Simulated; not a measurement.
EuCuAs under changes of volume

One of the cells (21.207 Å³/atom); the others are scaled copies at fixed shape and fractional positions:

```
CELL_PARAMETERS angstrom
4.19879 0.00000 0.00000
-2.09940 3.63626 0.00000
0.00000 0.00000 8.33400
ATOMIC_POSITIONS crystal
Eu 0.00000 0.00000 0.00000
Eu 0.00000 0.00000 0.50000
As 0.66667 0.33333 0.75000
As 0.33333 0.66667 0.25000
Cu 0.33333 0.66667 0.75000
Cu 0.66667 0.33333 0.25000
```

The cell is a database's computed one.

- Program: an electronic-structure code
- Functional: PBEsol
- Potentials or basis: built-in PAW
- Cutoff: 420 eV (not typed: the program's choice for these potentials)
- k mesh: 7 × 7 × 4
- Occupations: fermi-dirac, width 0.05 eV
- Spin: collinear spin, ferromagnetic start
- Starting moments: [7.0, 7.0, 0.0, 0.0, 0.6, 0.6] μB

| volume (Å³/atom) | energy over the lowest point (meV/atom) | pressure (GPa) | moment (μB per cell) |
| --- | --- | --- | --- |
| 19.935 | 0.00 | 0.5 | 14.05 |
| 20.359 | 0.85 | -1.1 | 14.05 |
| 20.783 | 5.74 | -2.5 | 14.04 |
| 21.207 | 14.20 | -3.8 | 14.04 |
| 21.631 | ? | ? | ? |
| 22.055 | 40.19 | -5.9 | 14.03 |
| 22.480 | 57.03 | -6.8 | 14.03 |

Q: What does the run at 21.631 Å³/atom give?

A: Energy over the lowest point 25.80 meV/atom; pressure -4.9 GPa; moment 14.03 μB per cell.

Worked out: A Birch-Murnaghan fit of order 3 (a polynomial in V^(-2/3)) to the other rows has its minimum at 20.06 Å³/atom with B0 = V·E''(V) = 79 GPa and B' = 5.0 at fixed shape and positions, which overstates the stiffness. It gives 25.81 meV/atom at 21.631 Å³/atom, against the run's 25.80, and -dE/dV = -4.9 GPa, against -4.9. A straight line through the other rows of the moment, of slope -0.00879 μB per Å³/atom, gives 14.04 μB, against the run's 14.03.

Energies are extrapolated to zero smearing.

Caveats: without U or exact exchange the f levels are misplaced, which can close gaps and shift moments and volumes; the PAW data sets come from PBE, with cores solved anew for the run's functional, which leaves a small shift of forces and pressure.

Run times: 7 timed runs behind this (PBEsol single point; inputs of 6 atoms) took 27 to 38 s of wall time each (median 31 s), on one thread of Intel Xeon at 2.3 GHz. Launch command: `dft run input.yaml --threads 1 --pin off --max-ram 3584MiB --backend cpu --events-out ev --progress --plain --runs-dir out`. The hosts were shared, and the program was a development build.
